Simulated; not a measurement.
# C6H5Cl3Ge: a spread of methods and bases, part 2 of 2

Gaussian basis; the settings change from run to run. The steps go on from the part before.

## Step 8: rPW86-PBE/aug-pcseg-2

This run has atoms shaken by 0.15 Å, a grid of angular degree 11, the search for lower states set to off.

Contents of in.yaml:

```yaml
crystal:
  periodic: [false, false, false]
  atoms:
    - {symbol: Cl, position_ang: [-1.649349, -3.011110, -1.425524]}
    - {symbol: Ge, position_ang: [0.382590, -2.171360, -1.273900]}
    - {symbol: Cl, position_ang: [1.763737, -3.572029, 0.110139]}
    - {symbol: Cl, position_ang: [1.402092, -1.696337, -3.042758]}
    - {symbol: C, position_ang: [0.173780, -0.508311, -0.349977]}
    - {symbol: C, position_ang: [0.742967, 0.608759, -0.654018]}
    - {symbol: C, position_ang: [0.506787, 1.892675, 0.027461]}
    - {symbol: C, position_ang: [-0.346414, 1.769558, 0.912409]}
    - {symbol: C, position_ang: [-1.509620, 1.055537, 1.212330]}
    - {symbol: C, position_ang: [-0.801122, -0.211429, 0.536603]}
    - {symbol: H, position_ang: [1.688166, 0.488582, -1.394148]}
    - {symbol: H, position_ang: [1.068047, 2.841321, 0.039702]}
    - {symbol: H, position_ang: [-0.588867, 2.712994, 1.547710]}
    - {symbol: H, position_ang: [-1.892085, 1.133439, 1.847237]}
    - {symbol: H, position_ang: [-1.719594, -1.201752, 0.909634]}
basis:
  gaussian: {orbitals: aug-pcseg-2, final_grid: {core_spheres: 5, valence_spheres: 4, degree: 11}}
hamiltonian: {xc: {name: rPW86-PBE}}
scf: {lower_state_search: off}
output: {forces: true}
```

On the command line:

```sh
dft run in.yaml --threads 4 --pin off --events-out ev --progress --plain --max-ram 66560MiB --backend cuda --devices 0, --max-vram 37GiB
```

Log:

```text
Functional definition: rPW86-PBE
  name "rPW86-PBE"
  cite "Murray, Lee & Langreth, J. Chem. Theory Comput. 5, 2754 (2009) doi:10.1021/ct900365q"
  cite "Perdew, Burke & Ernzerhof, Phys. Rev. Lett. 77, 3865 (1996) doi:10.1103/PhysRevLett.77.3865"
  parent pbe
  exchange = rpw86_x
  correlation = pbe_c
these checks for a lower state are left out or cut short: stability, starts, cluster_reference, orbital_swaps, neighbouring_geometries, increment
2907 factors; their error is unknown
mean field evaluation 1: about -100375.0806 eV, gradient 1.4e2 eV
mean field evaluation 2: about -97468.2650 eV, gradient 7.1e2 eV
mean field evaluation 4: about -100443.3830 eV, gradient 6.5e1 eV
mean field evaluation 8: about -100455.4833 eV, gradient 9.8e0 eV
mean field evaluation 16: about -100455.6896 eV, gradient 2.1e-1 eV
mean field -100455.68965565 eV, -3691.6785035332 hartree, gradient 2.5e-6 eV, S^2 0.000000; 0 other end points of the search recorded, 2 dependent functions left out
the calculation of the forces begins
reference -100455.68988287 eV, -3691.6785118833 hartree; 62, 62 occupied and 536, 536 virtual orbitals, 2907 factors
Total energy: -100455.68988287 eV, -3691.6785118833 hartree
Atom 0 at    -1.649349    -3.011110    -1.425524 Å, force     0.577403    -0.109305    -0.222475 eV/Å
Atom 1 at     0.382590    -2.171360    -1.273900 Å, force     0.218095    -1.463632     2.022368 eV/Å
Atom 2 at     1.763737    -3.572029     0.110139 Å, force    -1.058456     0.959634    -1.260724 eV/Å
Atom 3 at     1.402092    -1.696337    -3.042758 Å, force     0.483073    -0.359155    -1.045813 eV/Å
Atom 4 at     0.173780    -0.508311    -0.349977 Å, force    -2.833115    -1.800395     1.588037 eV/Å
Atom 5 at     0.742967     0.608759    -0.654018 Å, force     7.456523     5.861522    -3.999370 eV/Å
Atom 6 at     0.506787     1.892675     0.027461 Å, force     6.751581    -1.809713    -6.478622 eV/Å
Atom 7 at    -0.346414     1.769558     0.912409 Å, force    -9.931316     6.690529     9.643631 eV/Å
Atom 8 at    -1.509620     1.055537     1.212330 Å, force    24.649773    -8.781550   -33.159672 eV/Å
Atom 9 at    -0.801122    -0.211429     0.536603 Å, force   -10.835131    -3.877207     5.399736 eV/Å
Atom 10 at     1.688166     0.488582    -1.394148 Å, force    -2.019211     0.990773     1.282765 eV/Å
Atom 11 at     1.068047     2.841321     0.039702 Å, force     0.342190    -0.918390    -0.889434 eV/Å
Atom 12 at    -0.588867     2.712994     1.547710 Å, force     1.623046    -0.204040    -0.723691 eV/Å
Atom 13 at    -1.892085     1.133439     1.847237 Å, force   -18.484273     2.884190    29.140986 eV/Å
Atom 14 at    -1.719594    -1.201752     0.909634 Å, force     3.059818     1.936739    -1.297720 eV/Å
Dipole moment:    -0.118899     0.625490     0.004752 e Å
Checks for a lower state left out: stability, starts, cluster_reference, orbital_swaps, neighbouring_geometries, increment
```

It took 17 s on 1 × H100 (card shared with other runs) with 4 threads of AMD EPYC 7R13, shared host; peak host memory 1.6 GiB.

Largest force 42.241 eV/Å, dipole 3.06 D.

## Step 9: BHLYP/aug-pcseg-2

This run has multiplicity 3, atoms shaken by 0.15 Å, D3(BJ) with three-body dispersion.

Contents of in.yaml:

```yaml
crystal:
  periodic: [false, false, false]
  atoms:
    - {symbol: Cl, position_ang: [-1.367749, -3.318991, -1.171321]}
    - {symbol: Ge, position_ang: [0.367121, -2.220750, -1.141493]}
    - {symbol: Cl, position_ang: [1.583382, -3.486189, -0.031598]}
    - {symbol: Cl, position_ang: [1.309578, -1.800442, -2.791377]}
    - {symbol: C, position_ang: [0.342074, -0.446813, -0.457947]}
    - {symbol: C, position_ang: [0.905146, 0.559136, -0.601726]}
    - {symbol: C, position_ang: [0.855785, 1.792804, 0.297685]}
    - {symbol: C, position_ang: [-0.377992, 2.137314, 1.338780]}
    - {symbol: C, position_ang: [-1.417296, 0.658813, 1.336886]}
    - {symbol: C, position_ang: [-1.076310, -0.518425, 0.793822]}
    - {symbol: H, position_ang: [1.617716, 0.214951, -0.935248]}
    - {symbol: H, position_ang: [1.578724, 2.644021, 0.054774]}
    - {symbol: H, position_ang: [-0.266551, 2.586022, 1.550246]}
    - {symbol: H, position_ang: [-2.159723, 1.059658, 1.744501]}
    - {symbol: H, position_ang: [-1.673166, -1.202959, 0.987034]}
basis:
  gaussian: {orbitals: aug-pcseg-2}
magnetization: {spin_polarized: true, initial_magnetization: 2}
hamiltonian: {xc: {name: BHLYP}, dispersion: d3bjatm}
output: {forces: true}
```

Same command.

Log:

```text
Functional definition: BHLYP
  name "BHLYP"
  cite "Becke, J. Chem. Phys. 98, 1372 (1993) doi:10.1063/1.464304"
  cite "Becke, Phys. Rev. A 38, 3098 (1988) doi:10.1103/PhysRevA.38.3098"
  cite "Lee, Yang & Parr, Phys. Rev. B 37, 785 (1988) doi:10.1103/PhysRevB.37.785"
  parameter a = 0.5
  exchange = (1 - a)*b88_x + a*exact_x
  correlation = lyp_c
3370 factors; their error is unknown
mean field evaluation 1: about -100327.6857 eV, gradient 6.5e1 eV
mean field evaluation 2: about -100049.3867 eV, gradient 1.7e2 eV
mean field evaluation 4: about -100353.2626 eV, gradient 2.0e1 eV
mean field evaluation 8: about -100355.7685 eV, gradient 6.0e-1 eV
mean field evaluation 16: about -100356.7960 eV, gradient 1.5e-1 eV
mean field -100356.79610058 eV, -3688.0442324166 hartree, gradient 3.4e-5 eV, S^2 2.053163; 0 other end points of the search recorded, 1 dependent functions left out
the calculation of the forces begins
reference -100356.79639140 eV, -3688.0442431042 hartree; 63, 61 occupied and 536, 538 virtual orbitals, 3370 factors
Total energy: -100357.69925108 eV, -3688.0774225854 hartree
Atom 0 at    -1.367749    -3.318991    -1.171321 Å, force    -1.530314    -0.379282    -0.377942 eV/Å
Atom 1 at     0.367121    -2.220750    -1.141493 Å, force    -0.562827     0.817426     3.434706 eV/Å
Atom 2 at     1.583382    -3.486189    -0.031598 Å, force     0.993741    -0.794156     0.957832 eV/Å
Atom 3 at     1.309578    -1.800442    -2.791377 Å, force     2.393216     0.343470    -5.251438 eV/Å
Atom 4 at     0.342074    -0.446813    -0.457947 Å, force   -13.736497   -13.791344     6.531643 eV/Å
Atom 5 at     0.905146     0.559136    -0.601726 Å, force    -4.283867    17.913039     7.278091 eV/Å
Atom 6 at     0.855785     1.792804     0.297685 Å, force    -0.285637     0.542512    -0.915200 eV/Å
Atom 7 at    -0.377992     2.137314     1.338780 Å, force   -31.573626  -144.074768   -70.333526 eV/Å
Atom 8 at    -1.417296     0.658813     1.336886 Å, force     8.758168     1.506509    -3.036156 eV/Å
Atom 9 at    -1.076310    -0.518425     0.793822 Å, force     6.651968     9.511715    -2.670894 eV/Å
Atom 10 at     1.617716     0.214951    -0.935248 Å, force    14.066044    -2.999000    -7.654165 eV/Å
Atom 11 at     1.578724     2.644021     0.054774 Å, force    -1.264310    -1.610969     0.436945 eV/Å
Atom 12 at    -0.266551     2.586022     1.550246 Å, force    31.884569   138.244954    66.982060 eV/Å
Atom 13 at    -2.159723     1.059658     1.744501 Å, force    -6.522715     1.473212     3.737257 eV/Å
Atom 14 at    -1.673166    -1.202959     0.987034 Å, force    -4.987913    -6.703317     0.880787 eV/Å
Dipole moment:    -0.107520     0.302743    -0.005257 e Å
```

Run time: 23 s. Hardware: 1 × H100 (card shared with other runs) with 4 threads of AMD EPYC 7R13, shared host; peak host memory 1.7 GiB.

Largest force 163.405 eV/Å, dipole 1.54 D, ⟨S²⟩ 2.053.

## Step 10: PBE/cc-pVDZ

This run has D4 dispersion.

Contents of in.yaml:

```yaml
crystal:
  periodic: [false, false, false]
  atoms:
    - {symbol: Cl, position_ang: [-1.463793, -3.209674, -1.358338]}
    - {symbol: Ge, position_ang: [0.366377, -2.138456, -1.108072]}
    - {symbol: Cl, position_ang: [1.671819, -3.402761, 0.015365]}
    - {symbol: Cl, position_ang: [1.265832, -1.872042, -3.026322]}
    - {symbol: C, position_ang: [0.065021, -0.447293, -0.245443]}
    - {symbol: C, position_ang: [0.909961, 0.625788, -0.509437]}
    - {symbol: C, position_ang: [0.707743, 1.835268, 0.136677]}
    - {symbol: C, position_ang: [-0.334133, 1.972884, 1.042145]}
    - {symbol: C, position_ang: [-1.178004, 0.903383, 1.303679]}
    - {symbol: C, position_ang: [-0.981176, -0.308747, 0.660894]}
    - {symbol: H, position_ang: [1.719352, 0.524342, -1.223934]}
    - {symbol: H, position_ang: [1.363647, 2.672742, -0.070335]}
    - {symbol: H, position_ang: [-0.491552, 2.920455, 1.544411]}
    - {symbol: H, position_ang: [-1.994375, 1.013244, 2.007878]}
    - {symbol: H, position_ang: [-1.648621, -1.139833, 0.860229]}
basis:
  gaussian: {orbitals: cc-pVDZ}
hamiltonian: {xc: {name: PBE}, dispersion: d4}
```

On the command line:

```sh
dft run in.yaml --threads 4 --pin off --events-out ev --progress --plain --max-ram 66560MiB --backend cpu
```

Log:

```text
Functional definition: PBE
  name "PBE"
  cite "Perdew, Burke & Ernzerhof, Phys. Rev. Lett. 77, 3865 (1996) doi:10.1103/PhysRevLett.77.3865"
  parent pbe
  parameter kappa = 0.804
  parameter beta = 0.06672455060314922
  exchange = pbe_x(kappa = kappa, mu = beta*pi^2/3)
  correlation = pbe_c(beta = beta)
2537 factors; their error is unknown
mean field evaluation 1: about -100349.3404 eV, gradient 6.5e1 eV
mean field evaluation 2: about -100268.4462 eV, gradient 1.6e2 eV
mean field evaluation 4: about -100360.9376 eV, gradient 1.1e1 eV
mean field evaluation 8: about -100361.2665 eV, gradient 1.4e-1 eV
mean field evaluation 16: about -100361.1539 eV, gradient 8.4e-4 eV
mean field -100361.15391291 eV, -3688.2043790659 hartree, gradient 5.0e-5 eV, S^2 0.000000; 0 other end points of the search recorded, 0 dependent functions left out
reference -100361.15395310 eV, -3688.2043805430 hartree; 62, 62 occupied and 128, 128 virtual orbitals, 2537 factors
Total energy: -100361.78773928 eV, -3688.2276717556 hartree
```

Wall time 4.3 s (4 threads of AMD EPYC 7R13, shared host).

## Step 11: All runs side by side

```tsv
level	charge	multiplicity	geometry	functions	energy (eV)	time
PBE-QIDH/def2-TZVP	1	2	relaxed	375	-100343.299	30 s
BHLYP/def2-SVPD	0	1	relaxed	279	-100936.695	8 s
CCSD(T)/ANO-RCC-VTZP	0	1	shaken	395	-101007.413	28 s
wB97M-V/aug-pcseg-2	0	1	relaxed	600	-100390.603	19 s
r2SCAN/def2-TZVPP	0	1	relaxed	430	-100390.817	18 s
r2SCANh/def2-mTZVPP	0	1	relaxed	256	-100389.329	13 s
rPW86-PBE/aug-pcseg-2	0	1	shaken	600	-100455.690	17 s
BHLYP/aug-pcseg-2	0	3	shaken	600	-100357.699	23 s
PBE/cc-pVDZ	0	1	relaxed	190	-100361.788	4.3 s
```

## Step 12: Outcome

This closing draws on all 2 parts.

```
                                         quantity                     value
                                             runs                         9
                                         quickest        PBE/cc-pVDZ, 4.3 s
                                          slowest  PBE-QIDH/def2-TZVP, 30 s
spread of total energies, same state and geometry                  574.9 eV
                  dipole, same state and geometry            3.60 to 3.66 D
```

PBE-QIDH/def2-TZVP took 7 times as long as PBE/cc-pVDZ. The jobs differ in tasks and options as well as level. The totals spread over 575 eV; they can't be compared across methods or bases. Some of these runs are scalar-relativistic and others not, which shifts the totals of all-electron atoms past neon by several eV an atom and more; core potentials, where a basis has them, take the core out of the total altogether. At the PBE0-D4/def2-TZVP geometry and in the same state, the sound runs without point charges leave forces up to 0.21 eV/Å (r2SCAN/def2-TZVPP), against 42.2 eV/Å where the atoms were moved.
